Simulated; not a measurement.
# C₂H₅BO₂: single points with varied inputs, part 2 of 2

Gaussian basis; the settings change from run to run. Earlier steps stand in the parts before.

**7. B2PLYP/def2-SVP**

Options: multiplicity 3, a point charge of 0.50 e beside it, the search for lower states set to full.

Input file in.yaml:

```yaml
crystal:
  periodic: [false, false, false]
  atoms:
    - {symbol: B, position_ang: [-1.015479, 0.108233, -1.811552]}
    - {symbol: C, position_ang: [-0.064413, 0.163165, -0.579148]}
    - {symbol: O, position_ang: [0.957802, 0.775307, -0.806814]}
    - {symbol: O, position_ang: [-0.358724, -0.403327, 0.582794]}
    - {symbol: C, position_ang: [0.626223, -0.257604, 1.610861]}
    - {symbol: H, position_ang: [-1.781507, 1.002926, -1.990022]}
    - {symbol: H, position_ang: [-0.866058, -0.755632, -2.618117]}
    - {symbol: H, position_ang: [0.787747, 0.796640, 1.837699]}
    - {symbol: H, position_ang: [0.225846, -0.777676, 2.477400]}
    - {symbol: H, position_ang: [1.571564, -0.703031, 1.299699]}
basis:
  gaussian: {orbitals: def2-SVP, point_charges: [{charge: 0.50, position_ang: [4.454, 0.333, -0.820]}]}
magnetization: {spin_polarized: true, initial_magnetization: 2}
hamiltonian: {xc: {name: B2PLYP}}
scf: {lower_state_search: full}
output: {forces: true}
```

The run is started by

```console
dft run in.yaml --threads 2 --pin off --events-out ev --progress --plain --max-ram 4352MiB
```

Output (excerpt; [...] marks lines left out):

```text
Functional definition: B2PLYP
  name "B2PLYP"
  cite "Grimme, J. Chem. Phys. 124, 034108 (2006) doi:10.1063/1.2148954"
  cite "Becke, Phys. Rev. A 38, 3098 (1988) doi:10.1103/PhysRevA.38.3098"
  cite "Lee, Yang & Parr, Phys. Rev. B 37, 785 (1988) doi:10.1103/PhysRevB.37.785"
[...]
952 factors; integrals over basis functions are off by at most 1.5e-3 eV
[...]
mean field -6902.02308434 eV, -253.6446699902 hartree, gradient 7.0e-6 eV, S^2 2.013474; 9 other end points of the search recorded, 0 dependent functions left out
5 core orbitals not correlated: weight in the atoms' cores, before any rotation towards them, 1.000 or more for the frozen orbitals, at most 0.000 for the correlated occupied ones
reference -6902.02324232 eV, -253.6446757957 hartree; 15, 13 occupied and 75, 77 virtual orbitals, 952 factors
second order -23.43049555 eV of doubles, -0.00000000 eV of singles
[...]
Atom 0 at    -1.015479     0.108233    -1.811552 Å, force    -2.290477    -0.394689    -2.458551 eV/Å
Atom 1 at    -0.064413     0.163165    -0.579148 Å, force     1.173293     0.163154     1.605383 eV/Å
Atom 2 at     0.957802     0.775307    -0.806814 Å, force     0.858518     0.090054     0.716435 eV/Å
Atom 3 at    -0.358724    -0.403327     0.582794 Å, force    -0.289842     0.261397    -1.230727 eV/Å
Atom 4 at     0.626223    -0.257604     1.610861 Å, force     0.136040     0.050615     0.307963 eV/Å
Atom 5 at    -1.781507     1.002926    -1.990022 Å, force    -0.114166     0.476554     0.700803 eV/Å
Atom 6 at    -0.866058    -0.755632    -2.618117 Å, force     0.461348    -0.629324     0.280781 eV/Å
Atom 7 at     0.787747     0.796640     1.837699 Å, force    -0.057070     0.279875     0.066836 eV/Å
Atom 8 at     0.225846    -0.777676     2.477400 Å, force    -0.058858    -0.109220     0.181688 eV/Å
Atom 9 at     1.571564    -0.703031     1.299699 Å, force     0.190029    -0.216678    -0.102114 eV/Å
Dipole moment:     0.451153    -0.064469     0.987110 e Å
```

Run time: 19 s. Hardware: 2 threads of Intel Xeon Platinum 8488C, shared host.

Largest force 3.383 eV/Å, dipole 5.22 D, ⟨S²⟩ 2.013.

**8. SVWN5/def2-SVP**

Options: multiplicity 3, atoms shaken by 0.03 Å, high accuracy, the search for lower states set to light.

Input file in.yaml:

```yaml
crystal:
  periodic: [false, false, false]
  atoms:
    - {symbol: B, position_ang: [-1.038555, 0.128255, -1.801042]}
    - {symbol: C, position_ang: [-0.076342, 0.076225, -0.576999]}
    - {symbol: O, position_ang: [1.012010, 0.717448, -0.775764]}
    - {symbol: O, position_ang: [-0.367553, -0.422500, 0.620494]}
    - {symbol: C, position_ang: [0.613465, -0.257077, 1.614708]}
    - {symbol: H, position_ang: [-1.784425, 0.997386, -1.965400]}
    - {symbol: H, position_ang: [-0.824613, -0.815585, -2.607365]}
    - {symbol: H, position_ang: [0.804147, 0.800916, 1.848679]}
    - {symbol: H, position_ang: [0.275831, -0.764706, 2.468117]}
    - {symbol: H, position_ang: [1.548534, -0.696283, 1.318811]}
basis:
  gaussian: {orbitals: def2-SVP}
magnetization: {spin_polarized: true, initial_magnetization: 2}
hamiltonian: {xc: {name: SVWN5}}
accuracy: high
scf: {lower_state_search: light}
```

The command is unchanged.

Output:

```text
Functional definition: SVWN5
  name "SVWN5"
  cite "Dirac, Proc. Camb. Phil. Soc. 26, 376 (1930) doi:10.1017/S0305004100016108"
  cite "Slater, Phys. Rev. 81, 385 (1951) doi:10.1103/PhysRev.81.385"
  cite "Vosko, Wilk & Nusair, Can. J. Phys. 58, 1200 (1980) doi:10.1139/p80-159"
  exchange = slater_x
  correlation = vwn5_c
2282 factors; integrals over basis functions are off by at most 3.4e-9 eV
mean field evaluation 1: about -6851.8559 eV, gradient 3.4e1 eV
mean field evaluation 2: about -6834.7216 eV, gradient 5.8e1 eV
mean field evaluation 4: about -6857.8777 eV, gradient 1.5e1 eV
mean field evaluation 8: about -6858.7954 eV, gradient 7.3e-1 eV
mean field evaluation 16: about -6858.7928 eV, gradient 1.5e-3 eV
mean field evaluation 32: about -6855.2669 eV, gradient 1.8e1 eV
mean field evaluation 64: about -6858.5512 eV, gradient 1.7e0 eV
mean field -6858.79281864 eV, -252.0559870282 hartree, gradient 6.8e-8 eV, S^2 2.003706; 8 other end points of the search recorded, 0 dependent functions left out
reference -6858.79282190 eV, -252.0559871481 hartree; 20, 18 occupied and 75, 77 virtual orbitals, 2282 factors
Total energy: -6858.79282190 eV, -252.0559871481 hartree
```

Run time: 3.7 s. Hardware: 2 threads of Intel Xeon Platinum 8488C, shared host.

⟨S²⟩ 2.004.

**9. PBE0/def2-mTZVPP**

This run has charge +1, multiplicity 2, restricted open-shell orbitals, D3(BJ) with three-body dispersion.

Input file in.yaml:

```yaml
crystal:
  periodic: [false, false, false]
  atoms:
    - {symbol: B, position_ang: [-1.015479, 0.108233, -1.811552]}
    - {symbol: C, position_ang: [-0.064413, 0.163165, -0.579148]}
    - {symbol: O, position_ang: [0.957802, 0.775307, -0.806814]}
    - {symbol: O, position_ang: [-0.358724, -0.403327, 0.582794]}
    - {symbol: C, position_ang: [0.626223, -0.257604, 1.610861]}
    - {symbol: H, position_ang: [-1.781507, 1.002926, -1.990022]}
    - {symbol: H, position_ang: [-0.866058, -0.755632, -2.618117]}
    - {symbol: H, position_ang: [0.787747, 0.796640, 1.837699]}
    - {symbol: H, position_ang: [0.225846, -0.777676, 2.477400]}
    - {symbol: H, position_ang: [1.571564, -0.703031, 1.299699]}
basis:
  gaussian: {orbitals: def2-mTZVPP}
total_charge: 1
magnetization: {spin_polarized: false, initial_magnetization: 1}
hamiltonian: {xc: {name: PBE0}, dispersion: d3bjatm}
```

The command is unchanged.

Output (excerpt; [...] marks lines left out):

```text
Functional definition: PBE0
  name "PBE0"
  cite "Adamo & Barone, J. Chem. Phys. 110, 6158 (1999) doi:10.1063/1.478522"
  cite "Perdew, Burke & Ernzerhof, Phys. Rev. Lett. 77, 3865 (1996) doi:10.1103/PhysRevLett.77.3865"
  parent pbe
[...]
1134 factors; their error is unknown
[...]
mean field -6909.10279528 eV, -253.9048445684 hartree, gradient 4.5e-5 eV, S^2 0.750000; 4 other end points of the search recorded, 0 dependent functions left out
reference -6909.10282383 eV, -253.9048456178 hartree; 19, 18 occupied and 111, 112 virtual orbitals, 1134 factors
Total energy: -6909.23845873 eV, -253.9098301084 hartree
```

Run time: 7 s. Hardware: 2 threads of Intel Xeon Platinum 8488C, shared host.

**10. wB97X-V/6-31G**

Set apart from the defaults: unrestricted orbitals, coordinates scaled by 1.25, a grid of angular degree 47.

Input file in.yaml:

```yaml
crystal:
  periodic: [false, false, false]
  atoms:
    - {symbol: B, position_ang: [-1.269349, 0.135291, -2.264440]}
    - {symbol: C, position_ang: [-0.080516, 0.203957, -0.723935]}
    - {symbol: O, position_ang: [1.197253, 0.969134, -1.008518]}
    - {symbol: O, position_ang: [-0.448405, -0.504159, 0.728493]}
    - {symbol: C, position_ang: [0.782778, -0.322006, 2.013576]}
    - {symbol: H, position_ang: [-2.226884, 1.253658, -2.487528]}
    - {symbol: H, position_ang: [-1.082572, -0.944540, -3.272646]}
    - {symbol: H, position_ang: [0.984684, 0.995800, 2.297124]}
    - {symbol: H, position_ang: [0.282307, -0.972095, 3.096750]}
    - {symbol: H, position_ang: [1.964455, -0.878788, 1.624624]}
basis:
  gaussian: {orbitals: 6-31G, final_grid: {core_spheres: 20, valence_spheres: 16, degree: 47}}
magnetization: {spin_polarized: true, initial_magnetization: 0}
hamiltonian: {xc: {name: wB97X-V}}
output: {forces: true}
```

Launched as before.

Output (excerpt; [...] marks lines left out):

```text
Functional definition: wB97X-V
  name "wB97X-V"
  cite "Mardirossian & Head-Gordon, Phys. Chem. Chem. Phys. 16, 9904 (2014) doi:10.1039/C3CP54374A"
  cite "Becke, J. Chem. Phys. 107, 8554 (1997) doi:10.1063/1.475007"
  cite "Vydrov & Van Voorhis, J. Chem. Phys. 133, 244103 (2010) doi:10.1063/1.3521275"
[...]
      + integral(e_c_pw_opposite_spin*poly(b97_u_opposite, cos0, cos1)) + vv10(b, c)
690 factors; integrals over basis functions are off by at most 3.0e-4 eV
260 factors; integrals over basis functions are off by at most 7.5e-6 eV
[...]
mean field -6911.30038476 eV, -253.9856044924 hartree, gradient 2.3e-5 eV, S^2 0.000000; 1 other end points of the search recorded, 0 dependent functions left out
[...]
reference -6911.30038339 eV, -253.9856044418 hartree; 19, 19 occupied and 36, 36 virtual orbitals, 690 factors
Total energy: -6911.30038339 eV, -253.9856044418 hartree
Atom 0 at    -1.269349     0.135291    -2.264440 Å, force     0.246400     0.159652    -0.087166 eV/Å
Atom 1 at    -0.080516     0.203957    -0.723935 Å, force     5.029230     2.666491    -0.145592 eV/Å
Atom 2 at     1.197253     0.969134    -1.008518 Å, force    -8.224006    -5.039122     2.152005 eV/Å
Atom 3 at    -0.448405    -0.504159     0.728493 Å, force     3.563778     2.473538    -1.749343 eV/Å
Atom 4 at     0.782778    -0.322006     2.013576 Å, force     0.982081     0.334428     0.497213 eV/Å
Atom 5 at    -2.226884     1.253658    -2.487528 Å, force     2.533727    -2.876163     0.738829 eV/Å
Atom 6 at    -1.082572    -0.944540    -3.272646 Å, force    -0.392846     2.745707     2.746948 eV/Å
Atom 7 at     0.984684     0.995800     2.297124 Å, force    -0.906313    -4.558056    -1.206411 eV/Å
Atom 8 at     0.282307    -0.972095     3.096750 Å, force     1.442555     2.207189    -4.051543 eV/Å
Atom 9 at     1.964455    -0.878788     1.624624 Å, force    -4.274605     1.886338     1.105062 eV/Å
Dipole moment:    -0.248200    -0.197324     0.191961 e Å
```

It took 6.5 s on 2 threads of Intel Xeon Platinum 8488C, shared host.

Largest force 9.882 eV/Å, dipole 1.78 D, ⟨S²⟩ 0.000.

**11. The runs in one table**

```tsv
level	charge	multiplicity	geometry	functions	energy (eV)	time
wB97X/6-31G*	-1	2	relaxed	85	-6922.301	6 s
revPBE0/6-31++G**	-1	2	relaxed	125	-6922.577	5.5 s
PBE0/6-31G	0	1	relaxed	55	-6914.478	1.3 s
PBE-QIDH/6-31G	0	1	relaxed	55	-6908.798	3.8 s
r2SCAN50/aug-cc-pVTZ	0	1	relaxed	345	-6922.090	6.5 s
B2PLYP/def2-SVP	0	3	relaxed, point charge	95	-6908.349	19 s
SVWN5/def2-SVP	0	3	shaken	95	-6858.793	3.7 s
PBE0/def2-mTZVPP	1	2	relaxed	130	-6909.238	7 s
wB97X-V/6-31G	0	1	scaled	55	-6911.300	6.5 s
```

**12. Summary of results**

This closing draws on all 2 parts.

| quantity | value |
| --- | --- |
| runs | 9 |
| quickest | PBE0/6-31G, 1.3 s |
| slowest | B2PLYP/def2-SVP, 19 s |
| spread of total energies, same state and geometry | 13.3 eV |

**Reading.** B2PLYP/def2-SVP took 15 times as long as PBE0/6-31G. The jobs differ in tasks and options as well as level. Total energies at one charge and spin differ by 13 eV between levels, so only differences within one level mean anything. At the PBE0-D4/def2-TZVP geometry and in the same state, runs without warnings or point charges leave forces up to 2.88 eV/Å (PBE-QIDH/6-31G), against 9.9 eV/Å where the atoms were moved.
